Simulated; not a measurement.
# InH3+ (doublet): from Hartree-Fock to the top rungs at scale of all distances = 1.000, def2-SVP, part 2 of 2

Gaussian basis; def2-SVP, core rule «outside noble gas», up to 9 orbitals frozen.

## 8. CCSDT(Q) on UHF

Input file in.yaml:

```yaml
crystal:
  periodic: [false, false, false]
  atoms:
    - {symbol: In, position_ang: [0.000000, -0.018790, 0.000553]}
    - {symbol: H, position_ang: [0.000000, 2.333049, -0.068435]}
    - {symbol: H, position_ang: [0.000000, -0.144290, -1.663229]}
    - {symbol: H, position_ang: [0.000000, -0.048336, 1.668675]}
basis:
  gaussian: {orbitals: def2-SVP}
total_charge: 1
magnetization: {spin_polarized: true, initial_magnetization: 1}
correlation: {method: ccsdt_q, electrons: outside_noble_gas}
```

Command:

```sh
> dft run in.yaml --threads 1 --pin off --events-out ev --progress --plain --max-ram 2393MiB
```

The program printed:

```text
Functional definition: HF
  name "HF"
  cite "Fock, Z. Phys. 61, 126 (1930) doi:10.1007/BF01340294"
  parent pbe
  exchange = exact_x
  correlation = 0
871 factors; integrals over basis functions are off by at most 2.3e-7 eV
mean field evaluation 1: about -5185.3291 eV, gradient 6.8e0 eV
mean field evaluation 2: about -5185.3468 eV, gradient 6.8e0 eV
mean field evaluation 4: about -5186.1777 eV, gradient 5.4e-1 eV
mean field evaluation 8: about -5186.1841 eV, gradient 8.5e-2 eV
mean field evaluation 16: about -5186.0152 eV, gradient 2.7e0 eV
mean field -5186.18432207 eV, -190.5887585142 hartree, gradient 2.4e-6 eV, S^2 0.751663; 0 other end points of the search recorded, 0 dependent functions left out
9 core orbitals not correlated: weight in the atoms' cores, before any rotation towards them, 0.992 or more for the frozen orbitals, at most 0.005 for the correlated occupied ones
reference -5186.18432207 eV, -190.5887585142 hartree; 3, 2 occupied and 29, 30 virtual orbitals, 871 factors
second order -1.28694402 eV of doubles, -0.00000000 eV of singles
cycle   1  -1.58124569 eV  change   -2.9e-1 eV  update   4.8e-2
cycle   2  -1.73803788 eV  change   -1.6e-1 eV  update   2.1e-2
cycle   3  -1.75084108 eV  change   -1.3e-2 eV  update   7.4e-3
cycle   4  -1.75455860 eV  change   -3.7e-3 eV  update   3.3e-3
cycle   5  -1.75462007 eV  change   -6.1e-5 eV  update   1.5e-3
cycle   6  -1.75477593 eV  change   -1.6e-4 eV  update   6.5e-4
cycle   7  -1.75506921 eV  change   -2.9e-4 eV  update   2.9e-4
cycle   8  -1.75505396 eV  change    1.5e-5 eV  update   9.5e-5
cycle   9  -1.75502680 eV  change    2.7e-5 eV  update   2.3e-5
cycle  10  -1.75503486 eV  change   -8.1e-6 eV  update   8.0e-6
cycle  11  -1.75503589 eV  change   -1.0e-6 eV  update   3.6e-6
cycle  12  -1.75503605 eV  change   -1.6e-7 eV  update   1.7e-6
cycle  13  -1.75503477 eV  change    1.3e-6 eV  update   7.5e-7
cycle  14  -1.75503462 eV  change    1.5e-7 eV  update   3.1e-7
perturbative correction -0.00047837 eV, -0.0000175797 hartree
Total energy: -5187.93983506 eV, -190.6532724265 hartree
```

It took 11 s on 1 thread of Intel Xeon at 2.50GHz, shared host.

From the report: ⟨S²⟩ of the determinant 0.752 (pure doublet: 0.75); correlation -1.7555 eV; T1 0.014; largest double amplitude 0.08.

## 9. CASSCF and MRCISD+Q, 3 electrons in 3 orbitals

Changes to in.yaml since step 8:

```diff
@@ -10,3 +10,3 @@
 total_charge: 1
-magnetization: {spin_polarized: true, initial_magnetization: 1}
-correlation: {method: ccsdt_q, electrons: outside_noble_gas}
+magnetization: {spin_polarized: false, initial_magnetization: 1}
+correlation: {method: fic_mrcisd_q, electrons: outside_noble_gas, active_space: {window: {electrons: 3, orbitals: 3}}}
```

Launched as before.

The program printed:

```text
Functional definition: HF
  name "HF"
  cite "Fock, Z. Phys. 61, 126 (1930) doi:10.1007/BF01340294"
  parent pbe
  exchange = exact_x
  correlation = 0
492 factors; integrals over basis functions are off by at most 6.8e-4 eV
mean field evaluation 1: about -5185.2546 eV, gradient 8.2e0 eV
mean field evaluation 2: about -5185.2707 eV, gradient 8.2e0 eV
mean field evaluation 4: about -5186.1736 eV, gradient 4.3e-1 eV
mean field evaluation 8: about -5186.1748 eV, gradient 2.2e-2 eV
mean field -5186.17482407 eV, -190.5884094689 hartree, gradient 2.7e-6 eV, S^2 0.750000; 0 other end points of the search recorded, 0 dependent functions left out
reference -5186.17482407 eV, -190.5884094689 hartree; 12, 11 occupied and 29, 30 virtual orbitals, 492 factors
state -5186.61946893 eV, -190.6047498661 hartree
contracted CI cycle   1: correlation 0.00000000 eV, 0.0000000000 hartree, residual 8.11e0 eV
contracted CI cycle   2: correlation -1.22014402 eV, -0.0448394657 hartree, residual 1.67e0 eV
contracted CI cycle   3: correlation -1.27848485 eV, -0.0469834516 hartree, residual 6.07e-1 eV
contracted CI cycle   4: correlation -1.28744297 eV, -0.0473126564 hartree, residual 2.63e-1 eV
contracted CI cycle   5: correlation -1.28911671 eV, -0.0473741651 hartree, residual 9.48e-2 eV
contracted CI cycle   6: correlation -1.28932172 eV, -0.0473816995 hartree, residual 3.99e-2 eV
contracted CI cycle   7: correlation -1.28935473 eV, -0.0473829124 hartree, residual 1.33e-2 eV
contracted CI cycle   8: correlation -1.28935872 eV, -0.0473830591 hartree, residual 4.96e-3 eV
contracted CI cycle   9: correlation -1.28935935 eV, -0.0473830823 hartree, residual 1.84e-3 eV
contracted CI cycle  10: correlation -1.28935944 eV, -0.0473830855 hartree, residual 7.57e-4 eV
state -5186.61946893 eV, -190.6047498661 hartree; corrected -5187.95584813 eV, -190.6538608960 hartree
Total energy: -5187.95584813 eV, -190.6538608960 hartree
```

Run time: 4.4 s. Hardware: 1 thread of Intel Xeon at 2.50GHz, shared host.

From the report: 9 determinants; active occupations 1.97, 1.00, 0.03.

## 10. CASSCF and NEVPT2, 3 electrons in 3 orbitals

Changes to in.yaml since step 9:

```diff
@@ -11,2 +11,2 @@
 magnetization: {spin_polarized: false, initial_magnetization: 1}
-correlation: {method: fic_mrcisd_q, electrons: outside_noble_gas, active_space: {window: {electrons: 3, orbitals: 3}}}
+correlation: {method: sc_nevpt2, electrons: outside_noble_gas, active_space: {window: {electrons: 3, orbitals: 3}}}
```

Same command.

The program printed:

```text
Functional definition: HF
  name "HF"
  cite "Fock, Z. Phys. 61, 126 (1930) doi:10.1007/BF01340294"
  parent pbe
  exchange = exact_x
  correlation = 0
492 factors; integrals over basis functions are off by at most 6.8e-4 eV
mean field evaluation 1: about -5185.2546 eV, gradient 8.2e0 eV
mean field evaluation 2: about -5185.2707 eV, gradient 8.2e0 eV
mean field evaluation 4: about -5186.1736 eV, gradient 4.3e-1 eV
mean field evaluation 8: about -5186.1748 eV, gradient 2.2e-2 eV
mean field -5186.17482407 eV, -190.5884094689 hartree, gradient 2.7e-6 eV, S^2 0.750000; 0 other end points of the search recorded, 0 dependent functions left out
reference -5186.17482407 eV, -190.5884094689 hartree; 12, 11 occupied and 29, 30 virtual orbitals, 492 factors
state -5186.61946893 eV, -190.6047498661 hartree
state -5186.61946893 eV, -190.6047498661 hartree; corrected -5187.52597909 eV, -190.6380635003 hartree
Total energy: -5187.52597909 eV, -190.6380635003 hartree
```

Run time: 3.9 s. Hardware: 1 thread of Intel Xeon at 2.50GHz, shared host.

From the report: 9 determinants; active occupations 1.97, 1.00, 0.03.

## 11. Full CI

Changes to in.yaml since step 10:

```diff
@@ -11,2 +11,2 @@
 magnetization: {spin_polarized: false, initial_magnetization: 1}
-correlation: {method: sc_nevpt2, electrons: outside_noble_gas, active_space: {window: {electrons: 3, orbitals: 3}}}
+correlation: {method: fci, electrons: outside_noble_gas}
```

Same command.

The program printed:

```text
Functional definition: HF
  name "HF"
  cite "Fock, Z. Phys. 61, 126 (1930) doi:10.1007/BF01340294"
  parent pbe
  exchange = exact_x
  correlation = 0
871 factors; integrals over basis functions are off by at most 2.3e-7 eV
mean field evaluation 1: about -5185.2524 eV, gradient 8.2e0 eV
mean field evaluation 2: about -5185.2702 eV, gradient 8.2e0 eV
mean field evaluation 4: about -5186.1737 eV, gradient 4.3e-1 eV
mean field evaluation 8: about -5186.1749 eV, gradient 2.2e-2 eV
mean field -5186.17489984 eV, -190.5884122536 hartree, gradient 2.9e-6 eV, S^2 0.750000; 0 other end points of the search recorded, 0 dependent functions left out
mean field evaluation 16: about -5185.3468 eV, gradient 6.8e0 eV
9 core orbitals not correlated: weight in the atoms' cores, before any rotation towards them, 0.992 or more for the frozen orbitals, at most 0.005 for the correlated occupied ones
reference -5186.17489984 eV, -190.5884122536 hartree; 3, 2 occupied and 29, 30 virtual orbitals, 871 factors
state -5187.93870537 eV, -190.6532309112 hartree
Total energy: -5187.93870537 eV, -190.6532309112 hartree
```

Wall time 16 s (1 thread of Intel Xeon at 2.50GHz, shared host).

From the report: 1,254,272 determinants, symmetry A'.

## 12. How many determinants matter

Natural occupations of the FCI state about the gap (report; correlated orbitals 1 to 10): 1.959, 1.941, 1.000, 0.044, 0.013, 0.010, 0.010, 0.005, 0.005, 0.004. The count of effectively unpaired electrons, Σ n²(2 − n)², is 1.03; a single determinant of this spin has 1.

## 13. The ladder

The yardstick is full CI for this spin, exact in this basis with these frozen cores. Rows without a time come out of other runs: HF, MP2 and CCSD of CCSD(T), CCSDT of CCSDT(Q), CASSCF and MRCISD of the multireference runs. The times of RCCSD(T), UCCSD(T) include forces.

Differences are taken before rounding.

```csv
method,energy from the lowest RHF (meV),from FCI (meV),time
RHF,0.0,+1763.9,
UHF,-9.4,+1754.5,
RMP2,-1292.9,+471.0,
UMP2,-1296.4,+467.5,
RCCSD,-1736.3,+27.5,
UCCSD,-1737.2,+26.7,
RCCSD(T),-1755.6,+8.3,4.8 s
UCCSD(T),-1756.4,+7.5,5.5 s
BCCD(T),-1756.2,+7.7,3.4 s
RCCSDT,-1763.8,0.0,
UCCSDT,-1764.5,-0.7,
RCCSDT(Q),-1764.3,-0.4,12 s
UCCSDT(Q),-1765.0,-1.1,11 s
CASSCF pair,-444.6,+1319.2,
NEVPT2 pair,-1351.2,+412.7,3.9 s
MRCISD pair,-1734.0,+29.9,
MRCISD+Q pair,-1781.0,-17.1,4.4 s
FCI,-1763.9,0,16 s
```

Among the levels timed on like hardware and quicker than the yardstick, those that no quicker one beats, quickest first: BCCD(T) (3.4 s, +7.7 meV); UCCSD(T) (5.5 s, +7.5 meV); UCCSDT(Q) (11 s, -1.1 meV); RCCSDT(Q) (12 s, -0.4 meV).

Not comparable, so not listed: CISD (they don't share determinant, frozen orbitals or solution with the rows shown, or repeat one).

## 14. Results

The summary covers parts 1 to 2.

| quantity | value |
| --- | --- |
| FCI below the RHF energy | -1.7639 eV |
| RMP2 from FCI | +471.0 meV |
| UMP2 from FCI | +467.5 meV |
| RCCSD from FCI | +27.5 meV |
| RCCSD(T) from FCI | +8.3 meV |
| UCCSD(T) from FCI | +7.5 meV |
| RCCSDT(Q) from FCI | -0.4 meV |
| UCCSDT(Q) from FCI | -1.1 meV |
| NEVPT2 pair from FCI | +412.7 meV |
| MRCISD+Q pair from FCI | -17.1 meV |
| levels within 1 kcal/mol (43 meV) | RCCSD, UCCSD, RCCSD(T), UCCSD(T), BCCD(T), RCCSDT, UCCSDT, RCCSDT(Q), UCCSDT(Q), MRCISD pair, MRCISD+Q pair |
| T1 diagnostic | 0.016 |
| effectively unpaired electrons | 1.03 |

What this shows: RCCSD(T) misses by +8.3 meV, 0.5 % of the correlation energy. MRCISD+Q pair falls below full CI: the +Q correction isn't variational, and the cores differ from full CI's. One determinant dominates. Of the multireference levels listed MRCISD+Q pair comes nearest in total energy (-17.1 meV), which doesn't show that its space is the better one. These misses are within one basis, not against nature; the frozen cores of restricted and unrestricted runs differ, which can shift their rows.

For cost: RCCSDT(Q) gets within 0.4 meV in 12 s, where FCI took 16 s; the quickest level in the cost chart, BCCD(T), takes 3.4 s and misses by 7.7 meV.
